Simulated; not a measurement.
# InSb3: what changed settings do

The task: vary one input for InSb3 at random, run each variation, and where one fails, undo its changes one group at a time.

Computed with an electronic-structure code (DFT PBE, scalar-relativistic, plane waves, PAW for the reference; the trials change it, as their inputs show, unless a step's input says otherwise).

14 further runs of the same task are left out: 2 for a known fault of the program, 5 that didn't finish, 7 set aside as unsound or not needed.

## 1. The structure to begin with

The structure is cubic, space group Pm-3m (No. 221). The conventional cell has a = 4.806 Å, b = 4.806 Å, c = 4.806 Å, α = 90.00°, β = 90.00°, γ = 90.00°. In (site symmetry m-3m) has 12 Sb at 3.40 Å as nearest neighbours. Around Sb (site symmetry 4/mmm) lie 4 In at 3.40 Å and 8 Sb at 3.40 Å.

Coordinates:

```
CELL_PARAMETERS angstrom
4.80637 0.00000 0.00000
0.00000 4.80637 0.00000
0.00000 0.00000 4.80637
ATOMIC_POSITIONS crystal
In 0.00000 0.00000 0.00000
Sb 0.50000 0.00000 0.50000
Sb 0.00000 0.50000 0.50000
Sb 0.50000 0.50000 0.00000
```

Source of the structure: the Materials Project (structure only). It is taken as it stands there.

## 2. The reference input

Contents of input.yaml:

```yaml
crystal:
  lattice:
    - [4.806367, 0.0, 0.0]
    - [0.0, 4.806367, 0.0]
    - [0.0, 0.0, 4.806367]
  atoms:
    - { symbol: In, position: [0.0, 0.0, 0.0] }
    - { symbol: Sb, position: [0.5, 0.0, 0.5] }
    - { symbol: Sb, position: [0.0, 0.5, 0.5] }
    - { symbol: Sb, position: [0.5, 0.5, 0.0] }
basis:
  ecutwfc: 420
kpoints:
  mp_grid: { grid: [6, 6, 6] }
hamiltonian:
  xc: pbe
scf:
  occupations: { method: gaussian, width: 0.1 }
output:
  forces: true
  stress: true
  eigenvalues: true
```

Its results, from an earlier run: -6262.6420 eV/atom at zero smearing, pressure 0.17 GPa, largest force 0.000 eV/Å, no gap on the mesh, in 7 SCF cycles and 2 s.

The inputs are trials, many of them unsound on purpose. Their numbers show the effect of the settings and aren't properties of the material. Energies are extrapolated to zero smearing. Many trials also carry a cap on SCF cycles, which stays when other changes are undone.

## 3. Trial 1

input.yaml, as its differences from that of step 2:

```diff
@@ -17,3 +17,4 @@
 scf:
-  occupations: { method: gaussian, width: 0.1 }
+  occupations: { method: tetrahedron_uncorrected }
+  n_extra_bands: 20
 output:
```

The run is started by

```sh
$ dft run input.yaml --threads 1 --pin off --max-ram 1331MiB --backend cpu --events-out ev --progress --plain --runs-dir out
```

What it wrote (excerpt; [...] marks lines left out):

```text
Warning: RAYON_NUM_THREADS=1 ignored (pool sized by the plan → 1); use --threads N
scf.n_extra_bands = 20 over 29 filled bands (N_el = 58.0): the run solves 49 bands
[...]
Pseudopotentials: kind: paw
Pseudopotential: In, paw, valence charge 13, recommended cutoff 420 eV (normal), In.paw
Pseudopotential: Sb, paw, valence charge 15, recommended cutoff 420 eV (normal), Sb.paw
Functional definition: PBE
[...]
Crystal: 4 atoms, lattice volume = 111.033 Å³
Basis set: ecut = 420 eV, 2109 PW (Γ), exchange–correlation on 72×72×72 points (8 copies of the dense FFT grid, shifted against one another)
Bands: 49, of which v1, the nominal top of the filled ones, is band 29 counted from 1 (28 counted from 0)
Symmetry: 48 space group operations
Space group: Pm-3m (ITA 221), of the structure as read, at distance tolerance 4.8e-5 Å
k-points: 20 of 216
[...]
SCF iter   1: F=—  HF=-25050.420263 eV  |F-HF|=—  |Δ(HF+E_count)|=         —  Δρ=1.64e-3  dr2=1.05e-2  ethr=1.77e-3  ⟨swp⟩=7.0  Hψ=4553  notcnv=0  defer=177
[...]
SCF iter   7: F=-25050.414370 eV  HF=-25050.414370 eV  |F-HF|=1.15e-8  |Δ(HF+E_count)|=   7.35e-8  Δρ=3.72e-6  dr2=1.96e-8  ethr=1.72e-10  ⟨swp⟩=13.1  Hψ=5326  notcnv=0
[...]
SCF converged after 7 iterations
Free energy (F): -25050.414370 eV
[...]
E sigma→0 (E₀):  -25050.414370 eV
Entropy (-TS):   -0.001683 eV (-0.421 meV/atom)
Fermi energy:    10.856055 eV
[...]
--- Forces (eV/Å), atoms counted from 1 ---
  atom   1  In    -0.00000000     0.00000000    -0.00000000
  atom   2  Sb     0.00000000    -0.00000000    -0.00000000
  atom   3  Sb     0.00000000     0.00000000     0.00000000
  atom   4  Sb     0.00000000     0.00000000     0.00000000
[...]
--- Stress (GPa, compression-positive) ---
        0.393224      -0.000000       0.000000
       -0.000000       0.393224      -0.000000
        0.000000       0.000000       0.393224
  P = ⅓ Tr σ = 0.3932 GPa (3.932 kbar)
--- Band table (eV; the first three rows and the last of 20) ---
[...]
```

Wall time 2.5 s (1 thread of an x86-64 CPU, shared host); peak memory 0.47 GiB.

The run converges in 7 SCF iterations on 20 irreducible k-points: energy 38.4 meV per atom above the reference, pressure 0.39 GPa, no gap on the mesh.

## 4. Trial 2

input.yaml, as its differences from that of step 2:

```diff
@@ -10,2 +10,3 @@
     - { symbol: Sb, position: [0.5, 0.5, 0.0] }
+total_charge: 0.25
 basis:
@@ -18,2 +19,4 @@
   occupations: { method: gaussian, width: 0.1 }
+  eigensolver: { kind: cg }
+  max_iter: 59
 output:
```

The run is started by

```sh
$ dft run input.yaml --threads 1 --pin off --max-ram 1331MiB --backend cpu --events-out ev --progress --plain --runs-dir out
```

What it wrote:

```text
Error: YAML parse error: error: line 20 column 24: unknown variant `cg`, expected one of auto, dense, davidson, support_functions
  --> <input>:20:24
   |
18 | scf:
19 |   occupations: { method: gaussian, width: 0.1 }
20 |   eigensolver: { kind: cg }
   |                        ^ unknown variant `cg`, expected one of auto, dense, davidson, support_functions
21 |   max_iter: 59
22 | output:
   |
```

Wall time 0.01 s (1 thread, shared host); peak memory 0.05 GiB.

The program refuses the input.

## 5. Trial 2, with the solver set back

input.yaml, as its differences from that of step 4:

```diff
@@ -19,3 +19,2 @@
   occupations: { method: gaussian, width: 0.1 }
-  eigensolver: { kind: cg }
   max_iter: 59
```

The run is started by

```sh
$ dft run input.yaml --threads 1 --pin off --max-ram 1331MiB --backend cpu --events-out ev --progress --plain --runs-dir out
```

What it wrote (excerpt; [...] marks lines left out):

```text
Warning: RAYON_NUM_THREADS=1 ignored (pool sized by the plan → 1); use --threads N
[...]
Pseudopotentials: kind: paw
Pseudopotential: In, paw, valence charge 13, recommended cutoff 420 eV (normal), In.paw
Pseudopotential: Sb, paw, valence charge 15, recommended cutoff 420 eV (normal), Sb.paw
Functional definition: PBE
[...]
Crystal: 4 atoms, lattice volume = 111.033 Å³
Basis set: ecut = 420 eV, 2109 PW (Γ), exchange–correlation on 72×72×72 points (8 copies of the dense FFT grid, shifted against one another)
Bands: 35, of which v1, the nominal top of the filled ones, is band 29 counted from 1 (28 counted from 0)
Symmetry: 48 space group operations
Space group: Pm-3m (ITA 221), of the structure as read, at distance tolerance 4.8e-5 Å
k-points: 20 of 216
[...]
SCF iter   1: F=—  HF=-25053.333576 eV  |F-HF|=—  |Δ(HF+E_count)|=         —  Δρ=1.14e-2  dr2=1.36e-1  ethr=1.77e-3  ⟨swp⟩=6.8  Hψ=2874  notcnv=0
[...]
SCF iter   7: F=-25053.263327 eV  HF=-25053.263327 eV  |F-HF|=2.26e-8  |Δ(HF+E_count)|=   1.49e-7  Δρ=8.17e-6  dr2=7.55e-8  ethr=1.73e-10  ⟨swp⟩=9.8  Hψ=3308  notcnv=0
[...]
SCF converged after 7 iterations
Free energy (F): -25053.263327 eV
[...]
E sigma→0 (E₀):  -25053.256802 eV
Entropy (-TS):   -0.013051 eV (-3.263 meV/atom)
Fermi energy:    10.719772 eV
[...]
--- Forces (eV/Å), atoms counted from 1 ---
  atom   1  In    -0.00000000     0.00000000    -0.00000000
  atom   2  Sb     0.00000000    -0.00000000     0.00000000
  atom   3  Sb     0.00000000     0.00000000     0.00000000
  atom   4  Sb    -0.00000000     0.00000000    -0.00000000
[...]
--- Stress (GPa, compression-positive) ---
        0.543391      -0.000000       0.000000
        0.000000       0.543391       0.000000
        0.000000       0.000000       0.543391
  P = ⅓ Tr σ = 0.5434 GPa (5.434 kbar)
--- Band table (eV; the first three rows and the last of 20) ---
[...]
```

Run time: 2.1 s. Hardware: 1 thread of an x86-64 CPU, shared host; peak memory 0.45 GiB.

The run converges in 7 SCF iterations on 20 irreducible k-points: pressure 0.54 GPa (with the neutralising background of the charged cell), no gap on the mesh.

## 6. Trial 3

input.yaml, as its differences from that of step 2:

```diff
@@ -11,5 +11,5 @@
 basis:
-  ecutwfc: 420
+  ecutwfc: "24 Ry"
 kpoints:
-  mp_grid: { grid: [6, 6, 6] }
+  mp_grid: { grid: [5, 7, 5] }
 hamiltonian:
@@ -17,3 +17,4 @@
 scf:
-  occupations: { method: gaussian, width: 0.1 }
+  occupations: { method: fixed }
+  max_iter: 67
 output:
```

The run is started by

```sh
$ dft run input.yaml --threads 1 --pin off --max-ram 1331MiB --backend cpu --events-out ev --progress --plain --runs-dir out
```

What it wrote:

```text
Warning: basis.ecutwfc = 326.536634951856 eV is below the records' recommended 420 eV, and the density's cutoff is lower with it unless basis.ecutrho_ratio is high enough to keep the records' density cutoff: compare with a run at a higher cutoff
Warning: crystal.symmetry: narrowed to the stabiliser of the k-point mesh — unitary ops 48 → 16; excluded 32 operations that carry a point of the 5×7×5 mesh (shift [0, 0, 0]) off the mesh (the run samples exactly the mesh kpoints.mp_grid names, as under crystal.symmetry.detect: false, and its converged state has the mesh's symmetry, not the crystal's; ε∞, the Born charges and the force constants of a linear response (`dielectric:` by the response, `phonons.method: dfpt`) are averaged over those of the crystal's operations that the state keeps within a tolerance, where `mesh_tensors`, `unaveraged_element` or `gamma_mean_max_change_ev_ang2` stands beside them; a row that `dielectric.field_direction` solves alone is averaged likewise, with nothing beside; a Γ-centred mesh of equal divisions is mapped onto itself by every operation and keeps the whole group, as does a half-shifted one under kpoints.further_shifts: images)
Warning: RAYON_NUM_THREADS=1 ignored (pool sized by the plan → 1); use --threads N
Engine: dft, x86_64-unknown-linux-gnu
Pseudopotentials: kind: paw
Pseudopotential: In, paw, valence charge 13, recommended cutoff 420 eV (normal), In.paw
Pseudopotential: Sb, paw, valence charge 15, recommended cutoff 420 eV (normal), Sb.paw
Functional definition: PBE
  parameter kappa = 0.804
  parameter beta = 0.06672455060314922
  exchange = pbe_x(kappa = kappa, mu = beta*pi^2/3)
  correlation = pbe_c(beta = beta)
Crystal: 4 atoms, lattice volume = 111.033 Å³
Basis set: ecut = 326.536634951856 eV, 1503 PW (Γ), exchange–correlation on 60×60×60 points (8 copies of the dense FFT grid, shifted against one another)
Bands: 35, of which v1, the nominal top of the filled ones, is band 29 counted from 1 (28 counted from 0)
Symmetry: 16 space group operations
k-points: 24 of 175
Non-local potential: In, projectors of the file, l = 0: 2, l = 1: 2, l = 2: 2, l = 3: 2
Non-local potential: Sb, projectors of the file, l = 0: 2, l = 1: 2, l = 2: 2, l = 3: 2
PAW form: soft (Blöchl's): semilocal exchange-correlation on the pseudo side does not see the compensation charge
PAW one-centre angular grid: In, 590 points (default); XC on 64 Gauss nodes
PAW one-centre angular grid: Sb, 590 points (default); XC on 64 Gauss nodes
Initial density: superposition of atomic densities (neutral atoms: chi_scale 0, normalization atom), corrected by the library's trained network
Initial wavefunctions: pseudopotential atomic-orbital guess
Functional: x = pbe(κ = 0.804, μ = 0.2195149727645171), c = pbe(β = 0.06672455060314922)
SCF iter   1: F=—  HF=-25050.024913 eV  |F-HF|=—  |Δ(HF+E_count)|=         —  Δρ=2.68e-3  dr2=2.64e-2  ethr=1.77e-3  ⟨swp⟩=4.8  Hψ=2829  notcnv=0  defer=88
preconditioner: auto → Resta (q_TF=auto, 2.448 Å⁻¹)  ε∞=4.4  [insulator: Δε(μ)=0.001 eV  Ē_g=10.179 eV  n_scr=26 (ndim 8)  ℏωp=18.6 eV  f_vac=0.000  ε∞_Penn≈4.4]
SCF iter   2: F=—  HF=-25050.015487 eV  |F-HF|=—  |Δ(HF+E_count)|=   9.43e-3  Δρ=1.58e-3  dr2=5.80e-3  ethr=4.55e-5  ⟨swp⟩=3.0  Hψ=1776  notcnv=0  defer=94
SCF iter   3: F=—  HF=-25050.013945 eV  |F-HF|=—  |Δ(HF+E_count)|=   1.54e-3  Δρ=1.01e-3  dr2=1.69e-3  ethr=1.00e-5  ⟨swp⟩=2.1  Hψ=1008  notcnv=0  defer=96
SCF iter   4: F=—  HF=-25050.013756 eV  |F-HF|=—  |Δ(HF+E_count)|=   1.89e-4  Δρ=3.81e-4  dr2=2.46e-4  ethr=2.91e-6  ⟨swp⟩=1.3  Hψ=813  notcnv=0  defer=87
SCF iter   5: F=—  HF=-25050.013715 eV  |F-HF|=—  |Δ(HF+E_count)|=   4.09e-5  Δρ=2.51e-4  dr2=1.04e-4  ethr=4.23e-7  ⟨swp⟩=1.2  Hψ=810  notcnv=0  defer=36
SCF iter   6: F=—  HF=-25050.013746 eV  |F-HF|=—  |Δ(HF+E_count)|=   3.11e-5  Δρ=8.03e-4  dr2=1.05e-3  ethr=1.79e-7  ⟨swp⟩=2.0  Hψ=1033  notcnv=0  defer=36  recentre
SCF iter   7: F=—  HF=-25050.013707 eV  |F-HF|=—  |Δ(HF+E_count)|=   3.93e-5  Δρ=1.96e-4  dr2=6.14e-5  ethr=1.79e-7  ⟨swp⟩=1.1  Hψ=806  notcnv=0  defer=36
SCF iter   8: F=—  HF=-25050.013781 eV  |F-HF|=—  |Δ(HF+E_count)|=   7.47e-5  Δρ=7.58e-5  dr2=1.55e-5  ethr=1.06e-7  ⟨swp⟩=1.0  Hψ=804  notcnv=0  defer=36
SCF iter   9: F=—  HF=-25050.013785 eV  |F-HF|=—  |Δ(HF+E_count)|=   3.86e-6  Δρ=1.94e-4  dr2=6.45e-5  ethr=2.68e-8  ⟨swp⟩=1.0  Hψ=804  notcnv=0  defer=36  recentre
SCF iter  10: F=—  HF=-25050.013781 eV  |F-HF|=—  |Δ(HF+E_count)|=   4.34e-6  Δρ=7.24e-5  dr2=1.30e-5  ethr=2.68e-8  ⟨swp⟩=1.0  Hψ=804  notcnv=0  defer=36
[... 47 lines left out ...]
SCF iter  58: F=—  HF=-25050.013781 eV  |F-HF|=—  |Δ(HF+E_count)|=   6.97e-7  Δρ=1.68e-4  dr2=5.28e-5  ethr=1.57e-8  ⟨swp⟩=1.0  Hψ=804  notcnv=0  defer=36  recentre
SCF iter  59: F=—  HF=-25050.013781 eV  |F-HF|=—  |Δ(HF+E_count)|=   4.29e-7  Δρ=1.70e-4  dr2=5.44e-5  ethr=1.57e-8  ⟨swp⟩=1.0  Hψ=804  notcnv=0  defer=36
SCF iter  60: F=—  HF=-25050.013791 eV  |F-HF|=—  |Δ(HF+E_count)|=   9.50e-6  Δρ=7.67e-4  dr2=9.44e-4  ethr=1.57e-8  ⟨swp⟩=2.0  Hψ=1021  notcnv=0  defer=36  recentre
SCF iter  61: F=—  HF=-25050.013784 eV  |F-HF|=—  |Δ(HF+E_count)|=   6.60e-6  Δρ=1.07e-4  dr2=2.16e-5  ethr=1.57e-8  ⟨swp⟩=1.0  Hψ=804  notcnv=0  defer=36
SCF iter  62: F=—  HF=-25050.013782 eV  |F-HF|=—  |Δ(HF+E_count)|=   2.38e-6  Δρ=8.68e-5  dr2=1.41e-5  ethr=1.57e-8  ⟨swp⟩=1.0  Hψ=804  notcnv=0  defer=36
SCF iter  63: F=—  HF=-25050.013780 eV  |F-HF|=—  |Δ(HF+E_count)|=   1.58e-6  Δρ=1.65e-4  dr2=5.08e-5  ethr=1.57e-8  ⟨swp⟩=1.0  Hψ=804  notcnv=0  defer=36  recentre
SCF iter  64: F=—  HF=-25050.013780 eV  |F-HF|=—  |Δ(HF+E_count)|=   9.46e-8  Δρ=1.65e-4  dr2=5.10e-5  ethr=1.57e-8  ⟨swp⟩=1.0  Hψ=804  notcnv=0  defer=36
SCF iter  65: F=—  HF=-25050.013784 eV  |F-HF|=—  |Δ(HF+E_count)|=   4.27e-6  Δρ=1.09e-4  dr2=2.25e-5  ethr=1.57e-8  ⟨swp⟩=6.9  Hψ=3005  notcnv=0
SCF iter  66: F=—  HF=-25050.013782 eV  |F-HF|=—  |Δ(HF+E_count)|=   2.08e-6  Δρ=9.28e-5  dr2=1.62e-5  ethr=1.57e-8  ⟨swp⟩=1.0  Hψ=1759  notcnv=0
SCF iter  67: F=—  HF=-25050.013782 eV  |F-HF|=—  |Δ(HF+E_count)|=   6.53e-7  Δρ=1.73e-4  dr2=5.58e-5  ethr=1.57e-8  ⟨swp⟩=2.3  Hψ=2166  notcnv=0  recentre
Error: did not converge after 67 iterations: dr2 = 5.58e-5 (threshold 1.00e-7), under the density mixer `msr1`, which `scf.mixing.algorithm: auto` chose by the deck's other keys (type `scf.mixing.algorithm: msr1` to keep it); at k-index 0, counted from 0 in this SCF's own list of k-points, the highest band that the last eigensolve's fill by count filled, 11.245651 eV, and the lowest that it left empty, 11.245651 eV, lay 2.597e-12 eV apart, the closest at any k-point: where those lie closer than the levels still move from one iteration to the next, and no symmetry of the run holds them equal, such a fill need not settle, and opposed starting moments at zero total moment, or else a narrow smearing, may settle it (`scf.occupations.method`, Limitations, in the input reference); raise `scf.max_iter`, which need not help a stalled SCF, or adjust the mixing (`scf.mixing`) or, under a smearing, its width (`scf.occupations.width`, in either direction: another width is another result); this SCF holds its density and magnetisation to the symmetry operations that it keeps, and cannot end on a state that breaks one of them: if the state sought breaks one, re-run with `crystal.symmetry.detect: false`, without `crystal.symmetry.time_reversal: true`, on a non-collinear deck whose state breaks time reversal, with `crystal.symmetry.time_reversal: false` beside it (there exact exchange or a DFT+U term alone can polarise the run; a magnetic state wants starting moments), where the deck allows it (that run may end on another state, and need not converge either); this run sums exchange and correlation on more points than the dense box has (`basis.xc_grid`), where a deck that converges on the dense box may not converge: try another level (where the key is left out runs that use forces, runs that use the stress, dielectric runs by a finite field, finite-displacement phonons, runs of phonons.displacement_patterns under a GGA or a meta-GGA, phonons by method: dfpt, dielectric runs by the response, runs on support functions, runs on PAW files under a meta-GGA or a hybrid on one, runs at kind: all_electron or under a hybrid on a GGA, runs under a text's formulas of a gradient, and runs on PAW files that evaluate rPW86 or Becke's exchange or LYP's correlation can take a finer level, which can go by the root key accuracy; a number is taken as typed), or, where it is served, `1`, the dense box, on which forces and the stress change with where the atoms sit on the grid; a lower level also moves a field's Born charges, by the response (dielectric, § Limitations, in the input reference) or by a finite field; under a meta-GGA, try another mixer (`scf.mixing.algorithm: anderson` or `broyden`); mind that the stability of the state on which such a run converges can go unchecked at the default of `scf.lower_state_search`; see `basis.xc_grid`, Limitations — the other mixer that `auto` picks from is left to try (`scf.mixing.algorithm: broyden`); it can need more iterations, either can converge an SCF that the other leaves open, and the two can end on different states; the input reference at `scf.mixing.algorithm` says more, and from which start to try it
```

Wall time 6.2 s (1 thread of an x86-64 CPU, shared host); peak memory 0.38 GiB.

The run stops unconverged after 67 SCF iterations.

[end of part 1 of 2]
